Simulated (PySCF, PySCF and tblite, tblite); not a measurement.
# C12H14O: conformers and averaged spectra, part 3 of 3

PySCF and tblite. Atoms count from 0. The steps go on from the part before.

### Step 9. Shieldings, conformer 4: PBE0/6-31G*

Job settings and geometry (Å):

```
{"job": {"xc": "PBE0", "basis": "6-31G*", "kind": "nmr", "pop": false}, "charge": 0, "multiplicity": 1}
O      0.560371    -1.965721     2.074165
C      0.265559    -1.160061     1.217006
C      1.331367    -0.489746     0.424916
C      1.244798     0.803506    -0.085730
C      2.298652     1.340299    -0.803178
C      3.445145     0.596714    -1.029597
C      3.544318    -0.687635    -0.520049
C      2.499612    -1.221573     0.208563
C     -1.192511    -0.864080     0.924606
C     -1.573441    -0.757213    -0.557434
C     -2.813869     0.132133    -0.539536
C     -2.460088     1.204973     0.488020
C     -1.673825     0.458778     1.575788
H      0.371270     1.408040     0.092888
H      2.224926     2.346968    -1.188507
H      4.261294     1.020294    -1.596108
H      4.438347    -1.269907    -0.687282
H      2.564925    -2.217718     0.620228
H     -1.752420    -1.690372     1.373926
H     -0.778998    -0.281219    -1.132514
H     -1.767067    -1.736797    -0.993015
H     -3.043998     0.549762    -1.518756
H     -3.676564    -0.441763    -0.197620
H     -3.343036     1.696660     0.893886
H     -1.840084     1.970692     0.018450
H     -0.839658     1.049913     1.953303
H     -2.314922     0.231496     2.426780
```

Standard output:

```text
coarse grid: 22800 points
cycle   1  E = -540.2378266120  dE =  2.260e+00  |g| = 8.542e-01  |ddm| = 5.044e+00
cycle   2  E = -539.8696586391  dE =  3.682e-01  |g| = 1.615e+00  |ddm| = 2.468e+00
cycle   3  E = -540.3878067450  dE = -5.181e-01  |g| = 2.352e-01  |ddm| = 1.832e+00
cycle   4  E = -540.4006201867  dE = -1.281e-02  |g| = 7.100e-02  |ddm| = 3.320e-01
cycle   5  E = -540.4016866884  dE = -1.067e-03  |g| = 2.456e-02  |ddm| = 9.432e-02
cycle   6  E = -540.4018305923  dE = -1.439e-04  |g| = 8.029e-03  |ddm| = 3.124e-02
cycle   7  E = -540.4018471550  dE = -1.656e-05  |g| = 2.496e-03  |ddm| = 1.016e-02
cycle   8  E = -540.4018486709  dE = -1.516e-06  |g| = 5.594e-04  |ddm| = 3.379e-03
final grid: 220912 points
cycle   9  E = -540.2881692378  dE = -6.006e-05  |g| = 1.313e-02  |ddm| = 4.547e-02
cycle  10  E = -540.2881036907  dE =  6.555e-05  |g| = 2.225e-02  |ddm| = 3.441e-02
cycle  11  E = -540.2882087397  dE = -1.050e-04  |g| = 3.816e-03  |ddm| = 2.323e-02
cycle  12  E = -540.2882117613  dE = -3.022e-06  |g| = 5.411e-04  |ddm| = 3.686e-03
cycle  13  E = -540.2882118247  dE = -6.342e-08  |g| = 2.040e-04  |ddm| = 8.052e-04
cycle  14  E = -540.2882118353  dE = -1.066e-08  |g| = 6.999e-05  |ddm| = 3.056e-04
cycle  15  E = -540.2882118366  dE = -1.235e-09  |g| = 2.079e-05  |ddm| = 9.312e-05
cycle  16  E = -540.2882118367  dE = -1.107e-10  |g| = 3.424e-06  |ddm| = 2.330e-05
converged SCF energy = -540.2882118367

GIAO shielding tensors (ppm)
atom      isotropic    diamagn.    paramagn.     s11        s22        s33       span
  0 O     -282.295     395.813    -678.108   -858.767   -330.348    342.231   1200.999
  1 C       -1.261     246.403    -247.664    -77.569    -33.999    107.784    185.352
  2 C       66.273     256.311    -190.038    -17.381     43.223    172.979    190.360
  3 C       74.626     265.316    -190.690    -10.055     47.606    186.327    196.383
  4 C       75.862     257.892    -182.031    -19.256     60.444    186.396    205.653
  5 C       71.178     255.719    -184.542    -26.669     53.063    187.139    213.808
  6 C       72.903     256.030    -183.126    -24.156     56.323    186.543    210.699
  7 C       69.969     258.339    -188.370    -26.195     48.807    187.296    213.491
  8 C      144.173     245.152    -100.978    126.709    139.005    166.806     40.098
  9 C      161.782     248.702     -86.920    142.557    167.380    175.408     32.851
 10 C      166.144     246.244     -80.100    142.348    176.258    179.827     37.479
 11 C      168.150     246.925     -78.775    144.736    177.538    182.177     37.441
 12 C      165.838     246.609     -80.771    138.127    173.404    185.985     47.858
 13 H       24.685      36.622     -11.937     19.691     22.895     31.470     11.779
 14 H       24.991      30.228      -5.238     21.118     25.162     28.693      7.575
 15 H       24.844      25.734      -0.890     21.472     25.374     27.686      6.213
 16 H       24.798      25.776      -0.978     21.176     25.507     27.712      6.535
 17 H       24.440      30.709      -6.268     20.358     24.021     28.943      8.585
 18 H       29.200      32.586      -3.385     26.103     26.665     34.833      8.730
 19 H       30.158      33.461      -3.303     25.232     28.463     36.780     11.548
 20 H       30.443      32.171      -1.728     25.968     28.579     36.783     10.815
 21 H       30.364      30.055       0.309     26.272     27.389     37.430     11.158
 22 H       30.660      31.041      -0.381     25.943     28.108     37.930     11.988
 23 H       30.338      30.344      -0.006     25.898     27.572     37.545     11.646
 24 H       30.271      31.018      -0.748     25.926     28.277     36.610     10.684
 25 H       30.108      31.085      -0.977     27.261     28.934     34.129      6.869
 26 H       30.046      31.269      -1.223     24.153     28.987     36.996     12.844
```

Run time: 63 s. Hardware: 1 thread of Arm Neoverse V1, shared host; peak memory 1 GiB.

In short: HOMO -6.75 eV, LUMO -1.08 eV; dipole 2.98 D.

### Step 10. The ensemble: properties at PBE0/6-31G*

Job settings and geometry (Å):

```
{"job": {"study": "conf", "smiles": "O=C(c1ccccc1)C1CCCC1", "search": {"seed": 9538, "n_embed": 150, "ff_keep": 22, "window": 3.0, "nmax": 10, "temps": [150, 200, 250, 298.15, 400], "t_ref": 298.15, "order": 0.001}, "level": {"nmr": {"xc": "PBE0", "basis": "6-31G*"}}, "kind": "conf"}, "charge": 0, "multiplicity": 1}
O     -0.160444     2.088985    -0.423426
C      0.083700     0.902909    -0.392291
C      1.435222     0.415371    -0.002077
C      2.402852     1.380901     0.282277
C      3.684009     1.016573     0.645420
C      4.020434    -0.324613     0.732254
C      3.068729    -1.293061     0.456083
C      1.785418    -0.931107     0.089620
C     -0.965257    -0.148653    -0.719406
C     -2.216799     0.468584    -1.368156
C     -3.405298    -0.048627    -0.558965
C     -2.828583    -0.186015     0.844961
C     -1.457596    -0.808158     0.592740
H      2.120944     2.420891     0.209473
H      4.421385     1.775525     0.861050
H      5.021454    -0.615998     1.014334
H      3.329525    -2.339068     0.525587
H      1.063731    -1.705545    -0.116442
H     -0.510733    -0.890979    -1.378192
H     -2.152625     1.554654    -1.280282
H     -2.292136     0.215739    -2.424792
H     -4.258998     0.625610    -0.601032
H     -3.720108    -1.027085    -0.927603
H     -3.445035    -0.797287     1.502839
H     -2.710986     0.801434     1.292960
H     -0.770993    -0.639379     1.422454
H     -1.561706    -1.885175     0.449544
```

Standard output:

```text
conformer  sym    E(xTB)   E(DFT)   G(298.15 K)  weight  dipole/D
    1     C1      0.060    0.000    0.000   0.6696    2.741
    2     C1      0.000    0.559    0.669   0.2164    2.798
    3     C1      0.202    1.028    1.050   0.1138    2.830
    4     C1      2.163    4.130    4.685   0.0003    2.980

mean shielding (ppm) by class
class atoms           150 K      200 K      250 K   298.15 K      400 K
  0 O  0           -218.595   -219.587   -220.302   -220.808   -221.561
  1 C  1              5.471      5.305      5.175      5.078       4.93
  2 C  2             67.863     67.671     67.516     67.398     67.221
  3 C  3,7           71.458     71.487      71.51     71.529     71.557
  4 C  4,6            74.01      74.02     74.027     74.033     74.042
  5 C  5             69.816     69.847     69.873     69.892     69.923
  6 C  8            151.353    151.291    151.241    151.202    151.138
  7 C  9,12         166.436    166.451    166.459    166.463    166.465
  8 C  10,11        167.546    167.544     167.54    167.535    167.526
  9 H  13,17         24.128     24.142     24.153     24.162     24.175
 10 H  14,16         24.822     24.824     24.826     24.827     24.829
 11 H  15            24.788     24.788     24.789      24.79      24.79
 12 H  18            28.753     28.757      28.76     28.762     28.765
 13 H  19,25         29.934      29.94     29.945      29.95     29.958
 14 H  20,26         30.474     30.476     30.477     30.478      30.48
 15 H  21,24         30.645     30.653     30.659     30.663     30.668
 16 H  22,23         30.697     30.699     30.701     30.702     30.703
```

The search (ETKDG and KDG, MMFF94s, GFN2-xTB) embedded 150 structures, kept 6 distinct ones after the force field and 4 after xTB; 4 were carried on (window 3.0 kcal/mol at the search's own energies). Energies: PBE0/6-31G* with D3(BJ).

The conformers at 298 K:

```tsv
no.	group	mirror pair	ΔE xTB	ΔE DFT	ΔG	weight (%)	μ (D)	O0–C1–C2–C3 (°)	O0–C1–C8–C9 (°)	A, B, C (GHz)
1	C1	yes	0.06	0.00	0.00	67.0	2.74	-2	12	2.06, 0.45, 0.40
2	C1	yes	0.00	0.56	0.67	21.6	2.80	164	116	1.95, 0.46, 0.42
3	C1	yes	0.20	1.03	1.05	11.4	2.83	-155	-3	1.85, 0.48, 0.42
4	C1	yes	2.16	4.13	4.68	0.0	2.98	-148	-137	1.46, 0.56, 0.46
```

Energies in kcal/mol. ΔG holds xTB vibrations and rotation, symmetry numbers and mirror pairs.

Weights (%) by temperature:

```tsv
no.	150 K	200 K	250 K	298 K	400 K
1	84.1	76.7	71.1	67.0	61.0
2	12.4	16.9	19.8	21.6	24.0
3	3.4	6.4	9.2	11.4	14.9
4	0.0	0.0	0.0	0.0	0.1
```

How the weights hang on the way they are made:

```tsv
scheme	1	2	3	4	mean μ (D)
DFT free energy	67	22	11	0	2.76
DFT energy, symmetry counted	64	25	11	0	2.77
DFT energy alone	64	25	11	0	2.77
xTB energy, symmetry counted	34	38	27	1	2.79
xTB free energy	37	34	28	0	2.79
lowest conformer only	100	0	0	0	2.74
equal weights	25	25	25	25	2.84
conformers found from three starts alone	100	0	0	0	2.74
```

Shifts against references run at the same level (17O H2O 326.0, 1H TMS 32.41, 13C TMS 196.4 ppm of shielding), by class of atoms, at 298 K:

```tsv
atoms	environment	no. 1	no. 2	no. 3	average	measured
C1	ketone carbonyl carbon	190.6	192.5	193.3	191.3	–
C2	substituted aromatic carbon	128.2	129.9	132.0	129.0	–
C5	aromatic CH	126.6	126.4	126.0	126.5	–
C3, C7	aromatic CH	125.0	124.8	124.3	124.9	–
C4, C6	aromatic CH	122.4	122.3	122.2	122.4	–
C8	sp3 CH α to a carbonyl	44.9	45.5	46.1	45.2	46.4
C9, C12	sp3 CH2 in a ring	30.0	29.5	30.2	29.9	30.0
C10, C11	sp3 CH2 in a ring	28.9	28.6	29.2	28.9	26.3
H13, H17	hydrogen on an aromatic CH	8.31	8.19	8.03	8.25	–
H15	hydrogen on an aromatic CH	7.62	7.62	7.60	7.62	–
H14, H16	hydrogen on an aromatic CH	7.59	7.58	7.55	7.58	–
H18	hydrogen on an sp3 CH α to a carbonyl	3.66	3.64	3.59	3.65	–
H19, H25	hydrogen on an sp3 CH2 in a ring	2.48	2.51	2.25	2.46	–
H20, H26	hydrogen on an sp3 CH2 in a ring	1.94	1.91	1.92	1.93	–
H21, H24	hydrogen on an sp3 CH2 in a ring	1.78	1.68	1.68	1.75	–
H22, H23	hydrogen on an sp3 CH2 in a ring	1.72	1.67	1.73	1.71	–
O0	ketone oxygen	542.2	559.1	550.2	546.8	–
```

Measured: solution, not stated per compound (mostly CDCl3 or CCl4); Pretsch, Buehlmann, Badertscher, Structure Determination of Organic Compounds, 4th ed. (2009).

Effective distances for nuclear Overhauser effects, ⟨r⁻⁶⟩^(−1/6) over all pairs of two classes (Å): H21···H22 1.97; H19···H20 1.98; H18···H20 2.34; H13···H18 2.43; H14···H15 2.47; H20···H22 2.60; H19···H21 2.61; H13···H14 2.75.

### Step 11. Results

The summary covers parts 1 to 3.

| quantity | value |
| --- | --- |
| conformers | 4; the first in weight is no. 1 (C1), 67 % at 298 K |
| root-mean-square dipole | 2.76 D |
| averaged 13C shifts (PBE0/6-31G*) | 191.3, 129.0, 126.5, 124.9, 122.4, 45.2, 29.9, 28.9 ppm |
| averaged 1H shifts (PBE0/6-31G*) | 8.25, 7.62, 7.58, 3.65, 2.46, 1.93, 1.75, 1.71 ppm |

Conformer 1 leads with 67 % at 298 K, and its share goes from 84 % at 150 K to 61 % at 400 K. xTB puts no. 2 lowest, DFT no. 1. Among conformers over 5 %, C2 differs by 3.9 ppm, while the average moves by 0.6 ppm from 150 to 400 K. Against 3 measured 13C shifts the average misses by 1.3 ppm, the leading conformer alone by 1.3 ppm. Vibration and solvent are missing from the shifts, so part of that gap is not the functional's.
